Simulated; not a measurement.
**CH₆HfO₃: a spread of methods and bases**

Aim: run CH₆HfO₃ under a spread of inputs, and see what each costs and gives.

The runs use an electronic-structure code, Gaussian basis; the settings change from run to run.

**1. The relaxed structure**

The structure was relaxed beforehand with PBE0-D4 in a triple-zeta def2 set. Hf takes a core potential in def2 sets; no spin-orbit term is included.

SMILES `[CH3][Hf]([OH])([OH])[OH]`, 11 atoms, charge 0, spin multiplicity 1.

Atoms are counted from 1 here; the program's logs count them from 0.

Bond lengths: C1–Hf2 2.232 Å, C1–H6 1.096 Å, C1–H7 1.096 Å, C1–H8 1.096 Å, Hf2–O3 1.928 Å, Hf2–O4 1.928 Å, Hf2–O5 1.928 Å, O3–H9 0.951 Å, O4–H10 0.951 Å, O5–H11 0.951 Å. Angles: Hf2–C1–H6 111.4°, Hf2–C1–H7 111.4°, Hf2–C1–H8 111.4°, H6–C1–H7 107.4°, H6–C1–H8 107.4°, H7–C1–H8 107.4°, C1–Hf2–O3 105.4°, C1–Hf2–O4 105.4°, C1–Hf2–O5 105.4°, O3–Hf2–O4 113.2°, O3–Hf2–O5 113.2°, O4–Hf2–O5 113.2°, Hf2–O3–H9 160.6°, Hf2–O4–H10 160.6°, Hf2–O5–H11 160.6°.

**2. SPW92/def2-SVPD**

Options: charge +1, multiplicity 2, restricted open-shell orbitals, high accuracy.

in.yaml

```yaml
crystal:
  periodic: [false, false, false]
  atoms:
    - {symbol: C, position_ang: [-1.567365, 0.575891, 0.338996]}
    - {symbol: Hf, position_ang: [0.486185, -0.178690, -0.105191]}
    - {symbol: O, position_ang: [1.173923, -0.816134, 1.579137]}
    - {symbol: O, position_ang: [1.452984, 1.340232, -0.793987]}
    - {symbol: O, position_ang: [0.246897, -1.580330, -1.406944]}
    - {symbol: H, position_ang: [-1.545457, 1.386127, 1.076215]}
    - {symbol: H, position_ang: [-2.054727, 0.964914, -0.561879]}
    - {symbol: H, position_ang: [-2.207118, -0.217164, 0.741780]}
    - {symbol: H, position_ang: [1.745600, -0.924537, 2.331365]}
    - {symbol: H, position_ang: [1.976242, 1.882701, -1.373935]}
    - {symbol: H, position_ang: [0.292847, -2.433009, -1.825558]}
basis:
  gaussian: {orbitals: def2-SVPD}
total_charge: 1
magnetization: {spin_polarized: false, initial_magnetization: 1}
hamiltonian: {xc: {name: SPW92}}
accuracy: high
```

Started as:

```bash
$ dft run in.yaml --threads 4 --pin off --events-out ev --progress --plain --max-ram 10444MiB
```

The log of the run:

```text
Functional definition: SPW92
  name "SPW92"
  cite "Dirac, Proc. Camb. Phil. Soc. 26, 376 (1930) doi:10.1017/S0305004100016108"
  cite "Slater, Phys. Rev. 81, 385 (1951) doi:10.1103/PhysRev.81.385"
  cite "Perdew & Wang, Phys. Rev. B 45, 13244 (1992) doi:10.1103/PhysRevB.45.13244"
  exchange = slater_x
  correlation = pw_c
3401 factors; integrals over basis functions are off by at most 3.4e-9 eV
mean field evaluation 1: about -8476.7554 eV, gradient 1.5e2 eV
mean field evaluation 2: about -8476.7464 eV, gradient 1.5e2 eV
mean field evaluation 4: about -8500.7066 eV, gradient 7.0e1 eV
mean field evaluation 8: about -8515.5030 eV, gradient 1.4e1 eV
mean field evaluation 16: about -8516.1420 eV, gradient 3.3e0 eV
mean field evaluation 32: about -8512.9664 eV, gradient 2.5e1 eV
mean field evaluation 64: about -8516.1297 eV, gradient 2.0e0 eV
mean field -8516.18707332 eV, -312.9641024658 hartree, gradient 3.3e-8 eV, S^2 0.750000; 8 other end points of the search recorded, 0 dependent functions left out
reference -8516.18707996 eV, -312.9641027094 hartree; 24, 23 occupied and 148, 149 virtual orbitals, 3401 factors
Total energy: -8516.18707996 eV, -312.9641027094 hartree
```

Wall time 17 s (4 threads of Intel Xeon Platinum 8175M at 2.50GHz, shared host); peak memory 0.96 GiB.

**3. B2PLYP/def2-SVPD**

Options: charge +1, multiplicity 2.

in.yaml: that of step 2 with these lines changed.

```diff
@@ -17,4 +17,4 @@
 total_charge: 1
-magnetization: {spin_polarized: false, initial_magnetization: 1}
-hamiltonian: {xc: {name: SPW92}}
-accuracy: high
+magnetization: {spin_polarized: true, initial_magnetization: 1}
+hamiltonian: {xc: {name: B2PLYP}}
+output: {forces: true}
```

Same command.

The log of the run (excerpt; [...] marks lines left out):

```text
Functional definition: B2PLYP
  name "B2PLYP"
  cite "Grimme, J. Chem. Phys. 124, 034108 (2006) doi:10.1063/1.2148954"
  cite "Becke, Phys. Rev. A 38, 3098 (1988) doi:10.1103/PhysRevA.38.3098"
  cite "Lee, Yang & Parr, Phys. Rev. B 37, 785 (1988) doi:10.1103/PhysRevB.37.785"
[...]
1659 factors; integrals over basis functions are off by at most 1.2e-3 eV
[...]
mean field -8555.36360124 eV, -314.4038133118 hartree, gradient 6.0e-6 eV, S^2 0.753306; 2 other end points of the search recorded, 0 dependent functions left out
4 core orbitals not correlated: weight in the atoms' cores, before any rotation towards them, 1.000 or more for the frozen orbitals, at most 0.000 for the correlated occupied ones
reference -8555.36380068 eV, -314.4038206410 hartree; 20, 19 occupied and 148, 149 virtual orbitals, 1659 factors
second order -32.70075152 eV of doubles, -0.00000000 eV of singles
[...]
Atom 1 at     0.486185    -0.178690    -0.105191 Å, force     2.596459    -0.954541    -0.562288 eV/Å
Atom 2 at     1.173923    -0.816134     1.579137 Å, force    -0.611215     0.411200    -1.047082 eV/Å
Atom 3 at     1.452984     1.340232    -0.793987 Å, force    -0.751715    -0.895273     0.521960 eV/Å
Atom 4 at     0.246897    -1.580330    -1.406944 Å, force     0.003720     0.984061     0.819845 eV/Å
Atom 5 at    -1.545457     1.386127     1.076215 Å, force     1.171628     0.137830     0.260675 eV/Å
Atom 6 at    -2.054727     0.964914    -0.561879 Å, force     0.817739    -0.155859    -0.875603 eV/Å
Atom 7 at    -2.207118    -0.217164     0.741780 Å, force     0.712765    -0.974892     0.030173 eV/Å
Atom 8 at     1.745600    -0.924537     2.331365 Å, force     0.357037    -0.148880     0.482119 eV/Å
Atom 9 at     1.976242     1.882701    -1.373935 Å, force     0.378448     0.376736    -0.311292 eV/Å
Atom 10 at     0.292847    -2.433009    -1.825558 Å, force     0.044711    -0.514617    -0.339649 eV/Å
Dipole moment:    -0.669614     0.246376     0.145065 e Å
```

Wall time 41 s (4 threads of Intel Xeon Platinum 8175M at 2.50GHz, shared host); peak memory 1 GiB.

Largest force 5.131 eV/Å, ⟨S²⟩ 0.753.

**4. r2SCAN50/def2-SVP**

Options: charge -1, multiplicity 2, atoms shaken by 0.15 Å, a grid of angular degree 11, D3(BJ) with three-body dispersion, high accuracy.

in.yaml

```yaml
crystal:
  periodic: [false, false, false]
  atoms:
    - {symbol: C, position_ang: [-1.314045, 0.305135, 0.049457]}
    - {symbol: Hf, position_ang: [0.557424, -0.195768, -0.242024]}
    - {symbol: O, position_ang: [1.156126, -0.845245, 1.630366]}
    - {symbol: O, position_ang: [1.636662, 1.424913, -0.640286]}
    - {symbol: O, position_ang: [0.201286, -1.468647, -1.490523]}
    - {symbol: H, position_ang: [-1.853675, 1.470223, 1.008980]}
    - {symbol: H, position_ang: [-2.344713, 1.030219, -0.643312]}
    - {symbol: H, position_ang: [-2.157347, -0.359158, 0.702101]}
    - {symbol: H, position_ang: [1.640083, -1.036888, 2.529857]}
    - {symbol: H, position_ang: [1.948254, 1.814094, -1.328167]}
    - {symbol: H, position_ang: [0.393548, -2.336117, -1.982443]}
basis:
  gaussian: {orbitals: def2-SVP, final_grid: {core_spheres: 5, valence_spheres: 4, degree: 11}}
total_charge: -1
magnetization: {spin_polarized: true, initial_magnetization: 1}
hamiltonian: {xc: {name: r2SCAN50}, dispersion: d3bjatm}
accuracy: high
output: {forces: true}
```

The command is unchanged.

The log of the run (excerpt; [...] marks lines left out):

```text
Functional definition: r2SCAN50
  name "r2SCAN50"
  cite "Bursch, Neugebauer, Ehlert & Grimme, J. Chem. Phys. 156, 134105 (2022) doi:10.1063/5.0086040"
  cite "Furness, Kaplan, Ning, Perdew & Sun, J. Phys. Chem. Lett. 11, 8208 (2020) doi:10.1021/acs.jpclett.0c02405"
  cite "Furness, Kaplan, Ning, Perdew & Sun, J. Phys. Chem. Lett. 11, 9248 (2020) doi:10.1021/acs.jpclett.0c03077"
  parent r2scan
[...]
2725 factors; integrals over basis functions are off by at most 8.9e-9 eV
[...]
mean field -8567.78508648 eV, -314.8602944747 hartree, gradient 8.6e-8 eV, S^2 0.775061; 6 other end points of the search recorded, 0 dependent functions left out
[...]
reference -8567.78509469 eV, -314.8602947765 hartree; 25, 24 occupied and 93, 94 virtual orbitals, 2725 factors
Total energy: -8567.86524022 eV, -314.8632400705 hartree
[...]
Atom 1 at     0.557424    -0.195768    -0.242024 Å, force     4.621672     1.147147     4.926695 eV/Å
Atom 2 at     1.156126    -0.845245     1.630366 Å, force     1.320716    -0.571492     2.083830 eV/Å
Atom 3 at     1.636662     1.424913    -0.640286 Å, force    -3.108458    -3.698284     5.840574 eV/Å
Atom 4 at     0.201286    -1.468647    -1.490523 Å, force     0.672189    -6.212855    -5.039946 eV/Å
Atom 5 at    -1.853675     1.470223     1.008980 Å, force     0.881185    -0.521760    -0.137587 eV/Å
Atom 6 at    -2.344713     1.030219    -0.643312 Å, force     3.719212    -2.568667     1.466798 eV/Å
Atom 7 at    -2.157347    -0.359158     0.702101 Å, force     2.763690     1.201705    -1.939797 eV/Å
Atom 8 at     1.640083    -1.036888     2.529857 Å, force    -2.019861     0.848908    -3.826247 eV/Å
Atom 9 at     1.948254     1.814094    -1.328167 Å, force     3.026752     3.904280    -6.569533 eV/Å
Atom 10 at     0.393548    -2.336117    -1.982443 Å, force    -0.617034     2.763748     1.504343 eV/Å
Dipole moment:     0.852063    -0.629268    -0.458719 e Å
```

Wall time 22 s (4 threads of Intel Xeon Platinum 8175M at 2.50GHz, shared host); peak memory 0.66 GiB.

Largest force 11.975 eV/Å, ⟨S²⟩ 0.775.

**5. HSE06/def2-TZVP**

Options: multiplicity 3, atoms shaken by 0.03 Å, density fitting with def2-universal-jkfit, D3(BJ) dispersion.

in.yaml

```yaml
crystal:
  periodic: [false, false, false]
  atoms:
    - {symbol: C, position_ang: [-1.549084, 0.543436, 0.329239]}
    - {symbol: Hf, position_ang: [0.515292, -0.125107, -0.106253]}
    - {symbol: O, position_ang: [1.200172, -0.856209, 1.572325]}
    - {symbol: O, position_ang: [1.474371, 1.299894, -0.777739]}
    - {symbol: O, position_ang: [0.243042, -1.565660, -1.408394]}
    - {symbol: H, position_ang: [-1.530232, 1.427544, 1.117807]}
    - {symbol: H, position_ang: [-1.986072, 0.955731, -0.558689]}
    - {symbol: H, position_ang: [-2.260947, -0.201056, 0.693983]}
    - {symbol: H, position_ang: [1.761089, -0.964583, 2.295565]}
    - {symbol: H, position_ang: [1.967474, 1.921017, -1.354755]}
    - {symbol: H, position_ang: [0.333170, -2.463778, -1.822645]}
basis:
  gaussian: {orbitals: def2-TZVP, fitting: {mean_field: def2-universal-jkfit}}
magnetization: {spin_polarized: true, initial_magnetization: 2}
hamiltonian: {xc: {name: HSE06}, dispersion: d3bj}
output: {forces: true}
```

The command is unchanged.

The log of the run:

```text
Functional definition: HSE06
  name "HSE06"
  cite "Heyd, Scuseria & Ernzerhof, J. Chem. Phys. 118, 8207 (2003) doi:10.1063/1.1564060"
  cite "Krukau, Vydrov, Izmaylov & Scuseria, J. Chem. Phys. 125, 224106 (2006) doi:10.1063/1.2404663"
  cite "Heyd & Scuseria, J. Chem. Phys. 120, 7274 (2004) doi:10.1063/1.1668634"
  cite "Ernzerhof & Perdew, J. Chem. Phys. 109, 3313 (1998) doi:10.1063/1.476928"
  cite "Perdew, Burke & Ernzerhof, Phys. Rev. Lett. 77, 3865 (1996) doi:10.1103/PhysRevLett.77.3865"
  parent pbe
  parameter a = 0.25
  parameter omega = 0.11/bohr
  # The whole range is PBE's own exchange, as in plane waves. The composition of these papers is wPBEh.
  exchange = pbe_x - a*pbe_x_sr(omega) + a*exact_x_sr(omega)
  correlation = pbe_c
641 factors; integrals over basis functions are off by at most 8.8e-1 eV
641 factors; integrals over basis functions are off by at most 2.2e-7 eV
mean field evaluation 1: about -8558.2341 eV, gradient 7.4e1 eV
mean field evaluation 2: about -8477.8402 eV, gradient 1.5e2 eV
mean field evaluation 4: about -8575.2842 eV, gradient 1.5e1 eV
mean field evaluation 8: about -8576.4580 eV, gradient 9.9e-1 eV
mean field evaluation 16: about -8576.4721 eV, gradient 3.1e-2 eV
mean field evaluation 32: about -8576.4730 eV, gradient 2.9e-6 eV
mean field evaluation 64: about -8576.3380 eV, gradient 2.1e0 eV
mean field evaluation 96: about -8576.4492 eV, gradient 1.4e-1 eV
mean field evaluation 128: about -8575.6793 eV, gradient 1.2e1 eV
mean field -8576.47740175 eV, -315.1797311690 hartree, gradient 3.6e-6 eV, S^2 2.004483; 20 other end points of the search recorded, 0 dependent functions left out
the calculation of the forces begins
reference -8576.47748524 eV, -315.1797342374 hartree; 25, 23 occupied and 175, 177 virtual orbitals, 641 factors
Total energy: -8576.61672490 eV, -315.1848512003 hartree
Atom 0 at    -1.549084     0.543436     0.329239 Å, force    -4.323773     3.017316     2.982731 eV/Å
Atom 1 at     0.515292    -0.125107    -0.106253 Å, force     1.689025    -1.699205     2.074179 eV/Å
Atom 2 at     1.200172    -0.856209     1.572325 Å, force    -1.315737     0.334814    -1.896704 eV/Å
Atom 3 at     1.474371     1.299894    -0.777739 Å, force     2.638838     2.732633    -2.235239 eV/Å
Atom 4 at     0.243042    -1.565660    -1.408394 Å, force    -0.366909    -2.126556    -1.433129 eV/Å
Atom 5 at    -1.530232     1.427544     1.117807 Å, force     0.739467    -1.993471    -1.456700 eV/Å
Atom 6 at    -1.986072     0.955731    -0.558689 Å, force     0.589569     0.141160    -1.500934 eV/Å
Atom 7 at    -2.260947    -0.201056     0.693983 Å, force     0.191353    -1.139487     0.268931 eV/Å
Atom 8 at     1.761089    -0.964583     2.295565 Å, force     1.209621    -0.158470     1.451942 eV/Å
Atom 9 at     1.967474     1.921017    -1.354755 Å, force    -0.776778    -0.954514     0.908002 eV/Å
Atom 10 at     0.333170    -2.463778    -1.822645 Å, force    -0.274674     1.845780     0.836920 eV/Å
Dipole moment:    -0.320515     0.237434    -0.007650 e Å
```

Run time: 64 s. Hardware: 4 threads of Intel Xeon Platinum 8175M at 2.50GHz, shared host; peak memory 0.95 GiB.

Largest force 6.058 eV/Å, dipole 1.92 D, ⟨S²⟩ 2.004.

(Part 1 of 2 ends here.)
